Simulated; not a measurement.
**In₃Sb: a line through a two-coordinate scan**

One line of a two-coordinate grid on In₃Sb (Pm-3m, No. 221; 4 atoms in the cell): length along [111] over the lengths across it is varied, at volume per atom = 26.14 Å³.

Computed with an electronic-structure code (DFT LDA, scalar-relativistic, plane waves, PAW, unless a step's input says otherwise).

72 further runs of the same task are left out: 72 set aside as unsound or not needed. Runs told in other sessions of the task aren't counted.

## (1) The structure to begin with

Symmetry: Pm-3m, No. 221, cubic system. The conventional cell has a = 4.674 Å, b = 4.674 Å, c = 4.674 Å, α = 90.00°, β = 90.00°, γ = 90.00°. Around In (site symmetry 4/mmm) lie 8 In at 3.30 Å and 4 Sb at 3.30 Å. Sb (site symmetry m-3m) is surrounded by 12 In at 3.30 Å.

As a file:

```xyz
4
Lattice="4.6739 0.0000 0.0000 0.0000 4.6739 0.0000 0.0000 0.0000 4.6739" Properties=species:S:1:pos:R:3 pbc="T T T"
In    2.3370    2.3370    0.0000
In    2.3370    0.0000    2.3370
In    0.0000    2.3370    2.3370
Sb    0.0000    0.0000    0.0000
```

It goes back to an entry of the Materials Project, which need not be the stable form.

This cell was relaxed beforehand with the same method: volume 25.53 Å³/atom, gap on the mesh none (metal).

## (2) The scan

The energy is mapped over volume and the cell's shape.

The axes are (1) volume per atom: 11 values from 22.46 to 28.59 Å³; (2) length along [111] over the lengths across it, relative to the cubic cell: 11 values from 0.886 to 1.128.

Nothing else is relaxed (symmetry fixes all fractional coordinates). Energies count from the relaxed crystal. Points are written as (first, second).

## (3) The run at (26.14 Å³, 0.886)

input.yaml reads:

```yaml
crystal:
  lattice:
    - [4.7185475081, -0.185707801, -0.185707801]
    - [-0.185707801, 4.7185475081, -0.185707801]
    - [-0.185707801, -0.185707801, 4.7185475081]
  atoms:
    - { symbol: In, position: [0.5, 0.5, 0.0] }
    - { symbol: In, position: [0.5, 0.0, 0.5] }
    - { symbol: In, position: [0.0, 0.5, 0.5] }
    - { symbol: Sb, position: [0.0, 0.0, 0.0] }
basis:
  ecutwfc: 420
kpoints:
  mp_grid: { grid: [10, 10, 10] }
hamiltonian:
  xc: lda
  pseudopotentials: { kind: paw, paw: { folder: soft_1 } }
scf:
  occupations: { method: gaussian, width: 0.15 }
output:
  forces: true
  stress: true
  eigenvalues: true
```

Run with:

```
$ dft run input.yaml --threads 2 --pin off --max-ram 4096MiB --backend cpu --events-out ev --progress --plain --runs-dir out
```

The log of the run, shortened:

```text
Warning: <dir> the record states the generating functional pbe (its physics header spells it `PBE`), which answers neither for hamiltonian.xc's functional nor for the lda family's — results may be inconsistent (PPs are generated against a specific XC)
[...]
Warning: RAYON_NUM_THREADS=2 ignored (pool sized by the plan → 2); use --threads N
[...]
Pseudopotentials: kind: paw
Pseudopotential: In, paw, valence charge 13, recommended cutoff 420 eV (normal), <dir>
Pseudopotential: Sb, paw, valence charge 15, recommended cutoff 420 eV (normal), <dir>
Functional definition: SPW92
[...]
Crystal: 4 atoms, lattice volume = 104.556 Å³
Basis set: ecut = 420 eV, 2043 PW (Γ)
Bands: 33, of which v1, the nominal top of the filled ones, is band 27 counted from 1 (26 counted from 0)
Symmetry: 12 space group operations
Space group: R-3m (ITA 166), of the structure as read, at distance tolerance 4.7e-5 Å
k-points: 116 of 1000
[...]
SCF iter   1: F=—  HF=-22707.564556 eV  |F-HF|=—  |Δ(HF+E_count)|=         —  Δρ=1.63e-2  dr2=5.54e-1  ethr=3.10e-3  ⟨swp⟩=7.2  Hψ=15796  notcnv=0  defer=6
[...]
SCF iter   8: F=-22707.354765 eV  HF=-22707.354765 eV  |F-HF|=9.73e-9  |Δ(HF+E_count)|=   2.94e-7  Δρ=3.57e-6  dr2=1.72e-8  ethr=1.85e-10  ⟨swp⟩=8.4  Hψ=20786  notcnv=0
[...]
SCF converged after 8 iterations
Free energy (F): -22707.354765 eV
[...]
E sigma→0 (E₀):  -22707.343481 eV
Entropy (-TS):   -0.022567 eV (-5.642 meV/atom)
Fermi energy:    10.446995 eV
[...]
--- Forces (eV/Å), atoms counted from 1 ---
  atom   1  In     0.00000000     0.00000000    -0.00000000
  atom   2  In    -0.00000000     0.00000000    -0.00000000
  atom   3  In     0.00000000     0.00000000     0.00000000
  atom   4  Sb    -0.00000000     0.00000000     0.00000000
[...]
--- Stress (GPa, compression-positive) ---
       -0.795710       0.528704       0.528704
        0.528704      -0.795710       0.528704
        0.528704       0.528704      -0.795710
  P = ⅓ Tr σ = -0.7957 GPa (-7.957 kbar)
--- Band table (eV; the first three rows and the last of 116) ---
[...]
```

Run time: 3.1 s. Hardware: 2 threads of AMD EPYC 9R45 (Zen 5), shared host; peak memory 0.59 GiB.

That is 12 meV/atom from the zero.

## (4) Changing settings: lower_state_search standard, ecutwfc left out

input.yaml: that of step 3 with these lines changed.

```diff
@@ -10,4 +10,2 @@
     - { symbol: Sb, position: [0.0, 0.0, 0.0] }
-basis:
-  ecutwfc: 420
 kpoints:
@@ -19,5 +17,6 @@
   occupations: { method: gaussian, width: 0.15 }
+  lower_state_search: standard
 output:
   forces: true
+  eigenvalues: true
   stress: true
-  eigenvalues: true
```

Run with:

```
$ dft run input.yaml --threads 2 --pin off --max-ram 4096MiB --backend cpu --events-out ev --progress --plain --runs-dir out
```

The log of the run, shortened:

```text
Warning: <dir> the record states the generating functional pbe (its physics header spells it `PBE`), which answers neither for hamiltonian.xc's functional nor for the lda family's — results may be inconsistent (PPs are generated against a specific XC)
[...]
Warning: RAYON_NUM_THREADS=2 ignored (pool sized by the plan → 2); use --threads N
[...]
[... 4 set-up lines as earlier in the session ...]
[...]
Crystal: 4 atoms, lattice volume = 104.556 Å³
Basis set: ecut = 420 eV, 2043 PW (Γ)
Bands: 33, of which v1, the nominal top of the filled ones, is band 27 counted from 1 (26 counted from 0)
[... 2 set-up lines as earlier in the session ...]
k-points: 116 of 1000
[...]
SCF iter   1: F=—  HF=-22707.564556 eV  |F-HF|=—  |Δ(HF+E_count)|=         —  Δρ=1.63e-2  dr2=5.54e-1  ethr=3.10e-3  ⟨swp⟩=7.2  Hψ=15796  notcnv=0  defer=6
[...]
SCF iter   8: F=-22707.354765 eV  HF=-22707.354765 eV  |F-HF|=9.73e-9  |Δ(HF+E_count)|=   2.94e-7  Δρ=3.57e-6  dr2=1.72e-8  ethr=1.85e-10  ⟨swp⟩=8.4  Hψ=20786  notcnv=0
[...]
SCF converged after 8 iterations
Free energy (F): -22707.354765 eV
[...]
E sigma→0 (E₀):  -22707.343481 eV
Entropy (-TS):   -0.022567 eV (-5.642 meV/atom)
Fermi energy:    10.446995 eV
[...]
--- Forces (eV/Å), atoms counted from 1 ---
  atom   1  In     0.00000000     0.00000000    -0.00000000
  atom   2  In    -0.00000000     0.00000000    -0.00000000
  atom   3  In     0.00000000     0.00000000     0.00000000
  atom   4  Sb    -0.00000000     0.00000000     0.00000000
[...]
--- Stress (GPa, compression-positive) ---
       -0.795710       0.528704       0.528704
        0.528704      -0.795710       0.528704
        0.528704       0.528704      -0.795710
  P = ⅓ Tr σ = -0.7957 GPa (-7.957 kbar)
--- Band table (eV; the first three rows and the last of 116) ---
[...]
```

It took 3.3 s on 2 threads of AMD EPYC 9R45 (Zen 5), shared host; peak memory 0.59 GiB.

```tsv
run	ending	energy change	pressure (GPa)	gap (eV)	force (eV/Å)	cycles	time
step 3	converged	0	-0.8	0.00	0.00	8	3.1 s
variant	converged	0.0 meV/atom	-0.8	0.00	0.00	8	3.3 s
```

The changed input (search for lower states) leaves the energy the same to the digits printed.

## (5) Grid point (26.14 Å³, 0.908)

input.yaml: that of step 3 with these lines changed.

```diff
@@ -2,5 +2,5 @@
   lattice:
-    - [4.7185475081, -0.185707801, -0.185707801]
-    - [-0.185707801, 4.7185475081, -0.185707801]
-    - [-0.185707801, -0.185707801, 4.7185475081]
+    - [4.7158594313, -0.1491950026, -0.1491950026]
+    - [-0.1491950026, 4.7158594313, -0.1491950026]
+    - [-0.1491950026, -0.1491950026, 4.7158594313]
   atoms:
```

Run with:

```
$ dft run input.yaml --threads 2 --pin off --max-ram 4096MiB --backend cpu --events-out ev --progress --plain --runs-dir out
```

The log of the run, shortened:

```text
Warning: <dir> the record states the generating functional pbe (its physics header spells it `PBE`), which answers neither for hamiltonian.xc's functional nor for the lda family's — results may be inconsistent (PPs are generated against a specific XC)
[...]
Warning: RAYON_NUM_THREADS=2 ignored (pool sized by the plan → 2); use --threads N
[...]
[... 4 set-up lines as earlier in the session ...]
[...]
Crystal: 4 atoms, lattice volume = 104.556 Å³
Basis set: ecut = 420 eV, 2031 PW (Γ)
Bands: 33, of which v1, the nominal top of the filled ones, is band 27 counted from 1 (26 counted from 0)
[... 2 set-up lines as earlier in the session ...]
k-points: 116 of 1000
[...]
SCF iter   1: F=—  HF=-22707.576405 eV  |F-HF|=—  |Δ(HF+E_count)|=         —  Δρ=1.61e-2  dr2=5.48e-1  ethr=3.10e-3  ⟨swp⟩=7.1  Hψ=15793  notcnv=0  defer=6
[...]
SCF iter   8: F=-22707.369410 eV  HF=-22707.369410 eV  |F-HF|=8.74e-9  |Δ(HF+E_count)|=   2.76e-7  Δρ=3.48e-6  dr2=1.47e-8  ethr=1.85e-10  ⟨swp⟩=10.4  Hψ=19102  notcnv=0
[...]
SCF converged after 8 iterations
Free energy (F): -22707.369410 eV
[...]
E sigma→0 (E₀):  -22707.358716 eV
Entropy (-TS):   -0.021389 eV (-5.347 meV/atom)
Fermi energy:    10.432294 eV
[...]
--- Forces (eV/Å), atoms counted from 1 ---
  atom   1  In     0.00000000    -0.00000000     0.00000000
  atom   2  In     0.00000000     0.00000000     0.00000000
  atom   3  In     0.00000000    -0.00000000     0.00000000
  atom   4  Sb    -0.00000000     0.00000000     0.00000000
[...]
--- Stress (GPa, compression-positive) ---
       -0.931501       0.417609       0.417609
        0.417609      -0.931501       0.417609
        0.417609       0.417609      -0.931501
  P = ⅓ Tr σ = -0.9315 GPa (-9.315 kbar)
--- Band table (eV; the first three rows and the last of 116) ---
[...]
```

Wall time 3 s (2 threads of AMD EPYC 9R45 (Zen 5), shared host); peak memory 0.6 GiB.

That is 8 meV/atom from the zero.

## (6) Grid point (26.14 Å³, 0.930)

input.yaml: that of step 5 with these lines changed.

```diff
@@ -2,5 +2,5 @@
   lattice:
-    - [4.7158594313, -0.1491950026, -0.1491950026]
-    - [-0.1491950026, 4.7158594313, -0.1491950026]
-    - [-0.1491950026, -0.1491950026, 4.7158594313]
+    - [4.7137536778, -0.1122858531, -0.1122858531]
+    - [-0.1122858531, 4.7137536778, -0.1122858531]
+    - [-0.1122858531, -0.1122858531, 4.7137536778]
   atoms:
```

Run with:

```
$ dft run input.yaml --threads 2 --pin off --max-ram 4096MiB --backend cpu --events-out ev --progress --plain --runs-dir out
```

The log of the run, shortened:

```text
Warning: <dir> the record states the generating functional pbe (its physics header spells it `PBE`), which answers neither for hamiltonian.xc's functional nor for the lda family's — results may be inconsistent (PPs are generated against a specific XC)
[...]
Warning: RAYON_NUM_THREADS=2 ignored (pool sized by the plan → 2); use --threads N
[...]
[... 4 set-up lines as earlier in the session ...]
[...]
Crystal: 4 atoms, lattice volume = 104.556 Å³
Basis set: ecut = 420 eV, 2007 PW (Γ)
Bands: 33, of which v1, the nominal top of the filled ones, is band 27 counted from 1 (26 counted from 0)
[... 2 set-up lines as earlier in the session ...]
k-points: 116 of 1000
[...]
SCF iter   1: F=—  HF=-22707.587026 eV  |F-HF|=—  |Δ(HF+E_count)|=         —  Δρ=1.60e-2  dr2=5.48e-1  ethr=3.10e-3  ⟨swp⟩=7.2  Hψ=15783  notcnv=0  defer=7
[...]
SCF iter   8: F=-22707.381129 eV  HF=-22707.381129 eV  |F-HF|=6.88e-9  |Δ(HF+E_count)|=   2.82e-7  Δρ=3.42e-6  dr2=1.28e-8  ethr=1.85e-10  ⟨swp⟩=10.4  Hψ=19097  notcnv=0
[...]
SCF converged after 8 iterations
Free energy (F): -22707.381129 eV
[...]
E sigma→0 (E₀):  -22707.370929 eV
Entropy (-TS):   -0.020400 eV (-5.100 meV/atom)
Fermi energy:    10.410268 eV
[...]
--- Forces (eV/Å), atoms counted from 1 ---
  atom   1  In     0.00000000    -0.00000000     0.00000000
  atom   2  In     0.00000000     0.00000000     0.00000000
  atom   3  In     0.00000000     0.00000000     0.00000000
  atom   4  Sb     0.00000000     0.00000000    -0.00000000
[...]
--- Stress (GPa, compression-positive) ---
       -1.042039       0.311404       0.311404
        0.311404      -1.042039       0.311404
        0.311404       0.311404      -1.042039
  P = ⅓ Tr σ = -1.0420 GPa (-10.420 kbar)
--- Band table (eV; the first three rows and the last of 116) ---
[...]
```

Run time: 3 s. Hardware: 2 threads of AMD EPYC 9R45 (Zen 5), shared host; peak memory 0.6 GiB.

On the map this point reads 5 meV/atom.

## (7) Grid point (26.14 Å³, 0.953)

input.yaml: that of step 6 with these lines changed.

```diff
@@ -2,5 +2,5 @@
   lattice:
-    - [4.7137536778, -0.1122858531, -0.1122858531]
-    - [-0.1122858531, 4.7137536778, -0.1122858531]
-    - [-0.1122858531, -0.1122858531, 4.7137536778]
+    - [4.7122468141, -0.0751623235, -0.0751623235]
+    - [-0.0751623235, 4.7122468141, -0.0751623235]
+    - [-0.0751623235, -0.0751623235, 4.7122468141]
   atoms:
```

Run with:

```
$ dft run input.yaml --threads 2 --pin off --max-ram 4096MiB --backend cpu --events-out ev --progress --plain --runs-dir out
```

The log of the run, shortened:

```text
Warning: <dir> the record states the generating functional pbe (its physics header spells it `PBE`), which answers neither for hamiltonian.xc's functional nor for the lda family's — results may be inconsistent (PPs are generated against a specific XC)
[...]
Warning: RAYON_NUM_THREADS=2 ignored (pool sized by the plan → 2); use --threads N
[...]
[... 4 set-up lines as earlier in the session ...]
[...]
Crystal: 4 atoms, lattice volume = 104.556 Å³
Basis set: ecut = 420 eV, 2025 PW (Γ)
Bands: 33, of which v1, the nominal top of the filled ones, is band 27 counted from 1 (26 counted from 0)
[... 2 set-up lines as earlier in the session ...]
k-points: 116 of 1000
[...]
SCF iter   1: F=—  HF=-22707.594850 eV  |F-HF|=—  |Δ(HF+E_count)|=         —  Δρ=1.60e-2  dr2=5.49e-1  ethr=3.10e-3  ⟨swp⟩=7.1  Hψ=15715  notcnv=0  defer=8
[...]
SCF iter   8: F=-22707.388789 eV  HF=-22707.388789 eV  |F-HF|=7.85e-9  |Δ(HF+E_count)|=   2.82e-7  Δρ=3.48e-6  dr2=1.39e-8  ethr=1.85e-10  ⟨swp⟩=10.4  Hψ=19043  notcnv=0
[...]
SCF converged after 8 iterations
Free energy (F): -22707.388789 eV
[...]
E sigma→0 (E₀):  -22707.377479 eV
Entropy (-TS):   -0.022621 eV (-5.655 meV/atom)
Fermi energy:    10.384825 eV
[...]
--- Forces (eV/Å), atoms counted from 1 ---
  atom   1  In     0.00000000    -0.00000000     0.00000000
  atom   2  In     0.00000000     0.00000000    -0.00000000
  atom   3  In    -0.00000000     0.00000000    -0.00000000
  atom   4  Sb     0.00000000     0.00000000     0.00000000
[...]
--- Stress (GPa, compression-positive) ---
       -1.112469       0.177306       0.177306
        0.177306      -1.112469       0.177306
        0.177306       0.177306      -1.112469
  P = ⅓ Tr σ = -1.1125 GPa (-11.125 kbar)
--- Band table (eV; the first three rows and the last of 116) ---
[...]
```

Run time: 3 s. Hardware: 2 threads of AMD EPYC 9R45 (Zen 5), shared host; peak memory 0.6 GiB.

That is 3.3 meV/atom from the zero.

## (8) The run at (26.14 Å³, 0.976)

input.yaml: that of step 7 with these lines changed.

```diff
@@ -2,5 +2,5 @@
   lattice:
-    - [4.7122468141, -0.0751623235, -0.0751623235]
-    - [-0.0751623235, 4.7122468141, -0.0751623235]
-    - [-0.0751623235, -0.0751623235, 4.7122468141]
+    - [4.7113377915, -0.0376755055, -0.0376755055]
+    - [-0.0376755055, 4.7113377915, -0.0376755055]
+    - [-0.0376755055, -0.0376755055, 4.7113377915]
   atoms:
@@ -23 +23,5 @@
   eigenvalues: true
+  write_density: true
+  write_potential: true
+  elf: true
+  volumetric_format: npy
```

Run with:

```
$ dft run input.yaml --threads 2 --pin off --max-ram 4096MiB --backend cpu --events-out ev --progress --plain --runs-dir out
```

The log of the run:

```text
[... 35 lines left out ...]
SCF 1 converged in 8 iterations: F = -22707.392298 eV  dr2 = 1.35e-8
SCF converged after 8 iterations
Free energy (F): -22707.392298 eV
Harris-Foulkes:  -22707.392298 eV  (|F-HF|=7.34e-9)
Internal energy: -22707.367053 eV  (E = F + TS)
E sigma→0 (E₀):  -22707.379676 eV
Entropy (-TS):   -0.025246 eV (-6.311 meV/atom)
Fermi energy:    10.374278 eV
--- Per-component energies (eV) ---
  E_band       = -216.815728
  E_kinetic    = 816.398587
  E_local      = -4467.784352  (includes V_loc(G=0)·N_el)
  E_nonlocal   = 1382.822146
  E_hartree    = 1798.238356
  E_xc         = -528.895867
  E_vxc        = -367.594065  (∫ρ·V_xc dr)
  E_paw        = -16591.516963  (= ΣΔE_a)
  E_vpaw       = -1177.137476  (= ΣTr[D̂ρ^β])
  E_aug_tail   = 0.000319  (compensation charges beyond the density's cutoff)
  E_ewald      = -5118.041694
  E_core_change = 1.412415  (= ΣΔE_core)
  E_smearing   = -0.025246  (= −TS)
  E_closure    = 0.000000  (closes the sum)
  Σ components = -22707.392298   (vs F -22707.392298, Δ=0.00e0)
--- Forces (eV/Å), atoms counted from 1 ---
  atom   1  In     0.00000000     0.00000000     0.00000000
  atom   2  In     0.00000000     0.00000000     0.00000000
  atom   3  In     0.00000000    -0.00000000    -0.00000000
  atom   4  Sb     0.00000000     0.00000000    -0.00000000
  max |Σ_I F_I| component: 3.55e-29 eV/Å
--- Stress (GPa, compression-positive) ---
       -1.144290       0.046945       0.046945
        0.046945      -1.144290       0.046945
        0.046945       0.046945      -1.144290
  P = ⅓ Tr σ = -1.1443 GPa (-11.443 kbar)
--- Band table (eV; the first three rows and the last of 116) ---
  k-point 0: bands = ["-18.3472", "-18.3459", "-18.3459", "-18.3401", "-18.3401", "-4.2305", "-4.2237", "-4.2237", "-4.2085", "-4.0676", "-4.0676", "-3.9271", "-3.9271", "-3.9098", "-3.8404", "-3.8404", "-3.7546", "-3.7089", "-3.7089", "-3.7078", "-0.5035", "5.0543", "7.2984", "7.3627", "7.3627", "8.0792", "8.0792", "12.6608", "12.6608", "13.0216", "14.1399", "14.4763", "14.4763"]
  k-point 1: bands = ["-18.3472", "-18.3459", "-18.3458", "-18.3400", "-18.3400", "-4.2219", "-4.2188", "-4.2132", "-4.2003", "-4.0662", "-4.0603", "-3.9286", "-3.9285", "-3.9117", "-3.8472", "-3.8403", "-3.7606", "-3.7222", "-3.7216", "-3.7086", "-0.4451", "4.8132", "6.8160", "7.3996", "7.4426", "8.1238", "8.9783", "12.4291", "12.5282", "12.8166", "13.8314", "14.1202", "14.3209"]
  k-point 2: bands = ["-18.3472", "-18.3459", "-18.3456", "-18.3401", "-18.3398", "-4.2130", "-4.1932", "-4.1824", "-4.1723", "-4.0624", "-4.0394", "-3.9328", "-3.9324", "-3.9171", "-3.8673", "-3.8401", "-3.7785", "-3.7599", "-3.7590", "-3.7089", "-0.2745", "4.1573", "6.5051", "7.6345", "7.6763", "8.2532", "10.2721", "11.9518", "12.0081", "12.2418", "13.0572", "13.9489", "14.3002"]
  k-point 115: bands = ["-18.3479", "-18.3452", "-18.3452", "-18.3392", "-18.3392", "-4.1974", "-4.1237", "-4.1237", "-4.0983", "-4.0895", "-4.0592", "-4.0592", "-3.8953", "-3.8953", "-3.8780", "-3.8777", "-3.8777", "-3.7596", "-3.7386", "-3.7386", "1.7819", "5.7972", "5.7972", "6.0608", "6.1328", "6.1328", "6.1726", "7.0513", "15.9362", "15.9362", "16.1943", "18.4910", "18.4910"]
```

Run time: 3.8 s. Hardware: 2 threads of AMD EPYC 9R45 (Zen 5), shared host; peak memory 0.6 GiB.

The maps below are laid out on this run's own conventional cell (a, b, c = 6.716, 6.716, 8.030 Å).

Density in a lattice plane of the grid's cell (edges 6.72 and 6.72 Å, at 0.000 of the third edge), which holds In and Sb.

Ten even steps from '0' (0.09 e/Å³) to '9' (15.66 e/Å³):
```
630000000134420000000136
100000000012100000000022
000000000000000000000000
000000000000000000000000
000000000000000000000000
000000000000000000000000
000000000000000000000000
121000000000121000000000
443100000002443100000002
652000000025652000000025
420000000134420000000134
100000000012100000000012
000000000000000000000000
000000000000000000000000
000000000000000000000000
000000000000000000000000
000000000000000000000000
122000000000121000000000
663100000002443100000003
972000000025652000000027
```
Columns run along the first of these edges and rows up along the second, over one cell in 24 and 20 even steps from the bottom left corner. Atoms in the plane (fractional): In at (0.50, 1.00), In at (0.50, 0.50), In at (1.00, 0.50), Sb at (0.00, 0.00).

ELF in the same plane.

Ten even steps from ' ' (0.01) to '@' (0.49):
```
  ::**@@@@##++==++==..    ..++++==++##@@%%++::  
==##@@@@##======++++--::--++++====++%%@@%%**==--
%%@@@@##========++++++++++++======++%%@@@@%%##%%
@@%%**==----==++++++++++++====--==++##@@@@@@@@@@
**++==============++==============++**##%%%%%%##
====++++++++============++++++======++++++++++++
++++++++++++====--==++++++++++++++======--======
--::--++++++======++++++--::--++++====--====++++
    ..==++++====++++++..    ..==++========++++..
    ::++++======++++::      ::++++======++++::  
  ..++++========++==..    ..++++++====++++==..  
--++++====--====++++--::--++++++======++++++--::
++======--======++++++++++++++==--====++++++++++
==++++++++++++======++++++============++++++++==
**##%%%%%%##**++==============++==============++
@@@@@@@@@@@@##++==--====++++++++++++==----==**%%
%%%%##%%@@@@%%++======++++++++++++========##@@@@
==--==**%%@@%%++====++++--::--++++======##@@@@##
    ::++%%@@##++==++++..    ..==++==++##@@@@**::
::  --##@@@@**++++++::      ::++++++**@@@@##--  
```
Columns run along the first of these edges and rows up along the second, over one cell in 24 and 20 even steps from the bottom left corner. Atoms in the plane (fractional): In at (0.50, 1.00), In at (0.50, 0.50), In at (1.00, 0.50), Sb at (0.00, 0.00).

Both are smooth fields of the valence electrons: close to the nuclei they are not physical.

Outside the cores ELF peaks at 0.50 beside Sb, off the lines to its neighbours, 1.3 Å from Sb.

Energy on the map's scale: 2.4 meV/atom.

(Part 1 of 2 ends here.)
